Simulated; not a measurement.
# Al2Ru: tests of the settings, part 2 of 2

This session on Al2Ru sets out to see how the level of the exchange-correlation grid moves the results, then sweep the ratio of density to wavefunction cutoff, then make a cell with atoms moved and axes strained at random.

DFT r2SCAN, scalar-relativistic, plane waves, PAW.

## 8. Ratio of density to wavefunction cutoff: 2

Contents of input.yaml:

```yaml
crystal:
  lattice:
    - [0.0, 3.9898374997, 4.3915250777]
    - [2.3524746913, 0.0, 4.3915250777]
    - [2.3524746913, 3.9898374997, 0.0]
  atoms:
    - { symbol: Al, position: [0.07906103, 0.42093897, 0.07906103] }
    - { symbol: Al, position: [0.42093897, 0.07906103, 0.42093897] }
    - { symbol: Al, position: [0.17093897, 0.82906103, 0.17093897] }
    - { symbol: Al, position: [0.82906103, 0.17093897, 0.82906103] }
    - { symbol: Ru, position: [0.75, 0.75, 0.75] }
    - { symbol: Ru, position: [0.5, 0.5, 0.5] }
basis:
  ecutwfc: 500
  ecutrho_ratio: 2
kpoints:
  mp_grid: { grid: [10, 10, 10] }
hamiltonian:
  xc: r2scan
scf:
  occupations: { method: gaussian, width: 0.01 }
output:
  forces: true
  stress: true
  eigenvalues: true
```

Run with:

```sh
> dft run input.yaml --threads 1 --pin off --max-ram 2560MiB --backend cpu --events-out ev --progress --plain --runs-dir out
```

Standard output (excerpt; [...] marks lines left out):

```text
Warning: basis.ecutrho_ratio = 2 (ecutrho = 1000 eV) is below the records' recommended 2000 eV
settings of this run that can trade accuracy for cost: basis.ecutrho_ratio < 4. Do not mix this run's numbers with those of runs without the same settings; the input reference describes each key
Warning: RAYON_NUM_THREADS=1 ignored (pool sized by the plan → 1); use --threads N
[...]
Pseudopotentials: kind: paw
Pseudopotential: Al, paw, valence charge 3, recommended cutoff 500 eV (meta_gga), Al.paw
Pseudopotential: Ru, paw, valence charge 16, recommended cutoff 500 eV (meta_gga), Ru.paw
Functional definition: r2SCAN
[...]
Crystal: 6 atoms, lattice volume = 82.438 Å³
Basis set: ecut = 500 eV, 2075 PW (Γ), exchange–correlation on 160×128×120 points (64 copies of the dense FFT grid, shifted against one another)
Bands: 28, of which v1, the nominal top of the filled ones, is band 22 counted from 1 (21 counted from 0)
Symmetry: 8 space group operations
[...]
SCF converged after 7 iterations
Free energy (F): -13947.666545 eV
[...]
E sigma→0 (E₀):  -13947.666545 eV
Fermi energy:    14.199854 eV
[...]
--- Forces (eV/Å), atoms counted from 1 ---
  atom   1  Al     0.00000000    -0.00204323     0.00000000
  atom   2  Al     0.00000000     0.00204323     0.00000000
  atom   3  Al     0.00000000     0.00204323     0.00000000
  atom   4  Al     0.00000000    -0.00204323     0.00000000
  atom   5  Ru     0.00000000     0.00000000     0.00000000
  atom   6  Ru    -0.00000000     0.00000000     0.00000000
[...]
--- Stress (GPa, compression-positive) ---
        0.084916       0.000000       0.000000
        0.000000      -0.017596       0.000000
        0.000000       0.000000       0.007385
  P = ⅓ Tr σ = 0.0249 GPa (0.249 kbar)
--- Band table (eV; the first three rows and the last of 171) ---
[... band rows left out ...]
[...]
settings of this run that can trade accuracy for cost: basis.ecutrho_ratio < 4. Do not mix this run's numbers with those of runs without the same settings; the input reference describes each key
```

Run time: 83 s. Hardware: 1 thread of Arm Neoverse V2, shared host; peak memory 0.77 GiB.

Result: -2324.6111 eV/atom at zero smearing, pressure 0.02 GPa, largest force 0.002 eV/Å and a gap of 0.17 eV on the mesh. The log warns that the cutoff lies under the recommended one.

## 9. Ratio of density to wavefunction cutoff set to 3

Edit input.yaml of step 8 so:

```diff
@@ -14,3 +14,3 @@
   ecutwfc: 500
-  ecutrho_ratio: 2
+  ecutrho_ratio: 3
 kpoints:
```

Run with:

```sh
> dft run input.yaml --threads 1 --pin off --max-ram 2560MiB --backend cpu --events-out ev --progress --plain --runs-dir out
```

Standard output (excerpt; [...] marks lines left out):

```text
Warning: basis.ecutrho_ratio = 3 (ecutrho = 1500 eV) is below the records' recommended 2000 eV
settings of this run that can trade accuracy for cost: basis.ecutrho_ratio < 4. Do not mix this run's numbers with those of runs without the same settings; the input reference describes each key
Warning: RAYON_NUM_THREADS=1 ignored (pool sized by the plan → 1); use --threads N
[...]
Pseudopotentials: kind: paw
Pseudopotential: Al, paw, valence charge 3, recommended cutoff 500 eV (meta_gga), Al.paw
Pseudopotential: Ru, paw, valence charge 16, recommended cutoff 500 eV (meta_gga), Ru.paw
Functional definition: r2SCAN
[...]
Crystal: 6 atoms, lattice volume = 82.438 Å³
Basis set: ecut = 500 eV, 2075 PW (Γ), exchange–correlation on 160×144×128 points (64 copies of the dense FFT grid, shifted against one another)
Bands: 28, of which v1, the nominal top of the filled ones, is band 22 counted from 1 (21 counted from 0)
Symmetry: 8 space group operations
[...]
SCF converged after 7 iterations
Free energy (F): -13947.668281 eV
[...]
E sigma→0 (E₀):  -13947.668281 eV
Fermi energy:    14.199702 eV
[...]
--- Forces (eV/Å), atoms counted from 1 ---
  atom   1  Al     0.00000000    -0.00176132     0.00000000
  atom   2  Al     0.00000000     0.00176132     0.00000000
  atom   3  Al     0.00000000     0.00176132     0.00000000
  atom   4  Al     0.00000000    -0.00176132     0.00000000
  atom   5  Ru     0.00000000     0.00000000     0.00000000
  atom   6  Ru     0.00000000     0.00000000     0.00000000
[...]
--- Stress (GPa, compression-positive) ---
        0.103482       0.000000       0.000000
        0.000000      -0.001960       0.000000
        0.000000       0.000000       0.024581
  P = ⅓ Tr σ = 0.0420 GPa (0.420 kbar)
--- Band table (eV; the first three rows and the last of 171) ---
[... band rows left out ...]
[...]
settings of this run that can trade accuracy for cost: basis.ecutrho_ratio < 4. Do not mix this run's numbers with those of runs without the same settings; the input reference describes each key
```

Wall time 87 s (1 thread of Arm Neoverse V2, shared host); peak memory 0.81 GiB.

Read-out: -2324.6114 eV/atom at zero smearing, pressure 0.04 GPa and a gap of 0.17 eV on the mesh. The log warns that the cutoff lies under the recommended one.

## 10. Ratio of density to wavefunction cutoff set to 9

Edit input.yaml of step 9 so:

```diff
@@ -14,3 +14,3 @@
   ecutwfc: 500
-  ecutrho_ratio: 3
+  ecutrho_ratio: 9
 kpoints:
```

Run with:

```sh
> dft run input.yaml --threads 1 --pin off --max-ram 2560MiB --backend cpu --events-out ev --progress --plain --runs-dir out
```

Standard output (excerpt; [...] marks lines left out):

```text
Warning: RAYON_NUM_THREADS=1 ignored (pool sized by the plan → 1); use --threads N
[...]
Pseudopotentials: kind: paw
Pseudopotential: Al, paw, valence charge 3, recommended cutoff 500 eV (meta_gga), Al.paw
Pseudopotential: Ru, paw, valence charge 16, recommended cutoff 500 eV (meta_gga), Ru.paw
Functional definition: r2SCAN
[...]
Crystal: 6 atoms, lattice volume = 82.438 Å³
Basis set: ecut = 500 eV, 2075 PW (Γ), exchange–correlation on 288×240×216 points (64 copies of the dense FFT grid, shifted against one another)
Bands: 28, of which v1, the nominal top of the filled ones, is band 22 counted from 1 (21 counted from 0)
Symmetry: 8 space group operations
Space group: Fddd (ITA 70), of the structure as read, at distance tolerance 4.4e-5 Å
k-points: 171 of 1000
[...]
SCF iter   1: F=—  HF=-13947.618274 eV  |F-HF|=—  |Δ(HF+E_count)|=         —  Δρ=6.38e-3  dr2=2.72e-2  dr2_τ=5.20e-2  ethr=1.77e-3  ⟨swp⟩=7.3  Hψ=23391  notcnv=0
[...]
SCF iter   7: F=-13947.668257 eV  HF=-13947.668257 eV  |F-HF|=5.17e-9  |Δ(HF+E_count)|=   3.77e-7  Δρ=4.11e-6  dr2=4.96e-9  dr2_τ=9.62e-10  ethr=2.27e-10  ⟨swp⟩=6.0  Hψ=18080  notcnv=0
[...]
SCF converged after 7 iterations
Free energy (F): -13947.668257 eV
[...]
E sigma→0 (E₀):  -13947.668257 eV
Fermi energy:    14.199695 eV
[...]
--- Forces (eV/Å), atoms counted from 1 ---
  atom   1  Al     0.00000000    -0.00177197     0.00000000
  atom   2  Al     0.00000000     0.00177197     0.00000000
  atom   3  Al     0.00000000     0.00177197     0.00000000
  atom   4  Al     0.00000000    -0.00177197     0.00000000
  atom   5  Ru    -0.00000000     0.00000000     0.00000000
  atom   6  Ru     0.00000000     0.00000000     0.00000000
[...]
--- Stress (GPa, compression-positive) ---
        0.103032       0.000000       0.000000
        0.000000      -0.002422       0.000000
        0.000000       0.000000       0.024133
  P = ⅓ Tr σ = 0.0416 GPa (0.416 kbar)
--- Band table (eV; the first three rows and the last of 171) ---
[... band rows left out ...]
[...]
```

It took 67 s on 1 thread of Arm Neoverse V2, shared host; peak memory 1.7 GiB.

This run gives -2324.6114 eV/atom at zero smearing, pressure 0.04 GPa and a gap of 0.17 eV on the mesh.

## 11. Summary: the ratio of density to wavefunction cutoff

Energies are per atom, extrapolated to zero smearing, and count from the run at 9. Pressure is positive in compression.

```tsv
ratio	ΔE (meV/atom)	pressure (GPa)	gap on the mesh (eV)	SCF cycles	CPU time
2	0.29	0.02	0.174	7	83 s
3	0.00	0.04	0.174	7	88 s
9	0.00	0.04	0.174	7	67 s
```

CPU times come from a shared host, so they are rough.

The ratio of density to wavefunction cutoff hardly matters here: all runs agree within 0.29 meV/atom.

## 12. Atoms moved at random, cell strained

Contents of input.yaml:

```yaml
crystal:
  lattice:
    - [0.0529171655, 3.9973273993, 4.290160336]
    - [2.4116476635, 0.0228694021, 4.2977297097]
    - [2.3629294666, 3.976933779, 0.0468751789]
  atoms:
    - { symbol: Al, position: [0.089026555, 0.4259200438, 0.0860103818] }
    - { symbol: Al, position: [0.447832114, 0.0624033042, 0.3702542786] }
    - { symbol: Al, position: [0.1895570851, 0.8171346838, 0.1546400665] }
    - { symbol: Al, position: [0.7781889778, 0.1697987011, 0.8929503318] }
    - { symbol: Ru, position: [0.7401826596, 0.7465081934, 0.7642399612] }
    - { symbol: Ru, position: [0.5098601743, 0.4707150283, 0.4832243085] }
basis:
  ecutwfc: 500
kpoints:
  mp_grid: { grid: [8, 8, 8] }
hamiltonian:
  xc: r2scan
scf:
  occupations: { method: gaussian, width: 0.01 }
output:
  forces: true
  stress: true
  eigenvalues: true
```

Run with:

```sh
> dft run input.yaml --threads 1 --pin off --max-ram 2560MiB --backend cpu --events-out ev --progress --plain --runs-dir out
```

Standard output (excerpt; [...] marks lines left out):

```text
Warning: RAYON_NUM_THREADS=1 ignored (pool sized by the plan → 1); use --threads N
[...]
Pseudopotentials: kind: paw
Pseudopotential: Al, paw, valence charge 3, recommended cutoff 500 eV (meta_gga), Al.paw
Pseudopotential: Ru, paw, valence charge 16, recommended cutoff 500 eV (meta_gga), Ru.paw
Functional definition: r2SCAN
[...]
Crystal: 6 atoms, lattice volume = 80.152 Å³
Basis set: ecut = 500 eV, 2035 PW (Γ), exchange–correlation on 180×144×144 points (64 copies of the dense FFT grid, shifted against one another)
Bands: 28, of which v1, the nominal top of the filled ones, is band 22 counted from 1 (21 counted from 0)
Symmetry: 1 space group operations
Space group: P1 (ITA 1), of the structure as read, at distance tolerance 4.3e-5 Å
k-points: 260 of 512 (time reversal used)
[...]
SCF iter   1: F=—  HF=-13946.014324 eV  |F-HF|=—  |Δ(HF+E_count)|=         —  Δρ=7.52e-3  dr2=4.39e-2  dr2_τ=6.60e-2  ethr=1.77e-3  ⟨swp⟩=7.6  Hψ=36783  notcnv=0
[...]
SCF iter   9: F=-13946.065373 eV  HF=-13946.065373 eV  |F-HF|=2.60e-9  |Δ(HF+E_count)|=   3.85e-8  Δρ=4.37e-6  dr2=1.27e-8  dr2_τ=1.15e-9  ethr=2.27e-10  ⟨swp⟩=6.1  Hψ=25867  notcnv=0
[...]
SCF converged after 9 iterations
Free energy (F): -13946.065373 eV
[...]
E sigma→0 (E₀):  -13946.065373 eV
Fermi energy:    14.631242 eV
[...]
--- Forces (eV/Å), atoms counted from 1 ---
  atom   1  Al    -0.77341977    -0.92775404    -1.49538445
  atom   2  Al     3.15227382     2.23507659    -5.20416517
  atom   3  Al     1.73881955    -0.29212285     0.03227254
  atom   4  Al    -3.62034070    -1.50575367     5.13745017
  atom   5  Ru    -1.21874173    -0.39357682     0.51702585
  atom   6  Ru     0.72140144     0.88414833     1.01282797
[...]
--- Stress (GPa, compression-positive) ---
        5.618176      -0.772472      -8.204982
       -0.772472       6.811778      -4.453067
       -8.204981      -4.453067      22.832594
  P = ⅓ Tr σ = 11.7542 GPa (117.542 kbar)
--- Band table (eV; the first three rows and the last of 260) ---
[... band rows left out ...]
[...]
```

Wall time 2.3 min (1 thread of Arm Neoverse V2, shared host); peak memory 0.92 GiB.

The change: all atoms moved at random (spread 0.1 Å), cell strained at random (1 %), on a 8×8×8 mesh.

Read-out: -2324.3442 eV/atom at zero smearing, pressure 11.75 GPa, largest force 6.482 eV/Å and a gap of 0.14 eV on the mesh.

## 13. Summary of results

What follows sums up all 2 parts.

| quantity | value |
| --- | --- |
| level of the exchange-correlation grid: within 10 and 1 meV/atom of 4 from | 1; 1 |
| ratio of density to wavefunction cutoff: within 10 and 1 meV/atom of 9 from | 2; 2 |
| displaced cell | pressure 11.8 GPa, gap on the mesh 0.14 eV |

Over the range tried, the level of the exchange-correlation grid moves the energy by 0.08 meV/atom at most. The ratio of density to wavefunction cutoff hardly matters here: all runs agree within 0.29 meV/atom. In some runs cutoff or mesh lie under the advised values, so their numbers carry a basis error.
